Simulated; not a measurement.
FeB2, 3 atoms in the cell. Symmetry: P6/mmm, No. 191, hexagonal system. Conventional cell: a = 3.045 Å, b = 3.045 Å, c = 3.035 Å, α = 90.00°, β = 90.00°, γ = 120.00°. Fe (site symmetry 6/mmm) is surrounded by 12 B at 2.32 Å. Around B (site symmetry -6m2) lie 3 B at 1.76 Å. 

- Program: an electronic-structure code
- Task: single point
- Functional: HF
- Potentials or basis: built-in PAW
- Cutoff: 420 eV (not typed: the program's choice for these potentials)
- k mesh: 5 × 5 × 5
- Occupations: fermi-dirac, width 0.05 eV
- Spin: collinear spin, ferromagnetic start
- Starting moments: [3.0, 0.0, 0.0] μB

Potentials or basis: built-in PAW.

Launch:

```bash
$ dft run input.yaml --threads 2 --pin off --max-ram 5632MiB --backend cpu --events-out ev --progress --plain --runs-dir out
```

Hardware: 2 threads of AMD EPYC 7R32 (Zen 2), on a shared host.

Problem. Estimate the wall time of this run.

Solution. Wall time 56 s on 2 threads of AMD EPYC 7R32 (Zen 2) (shared host), peak memory 0.75 GiB. Counts: scf iterations 106, plane waves 467, k points 15, bands 17.
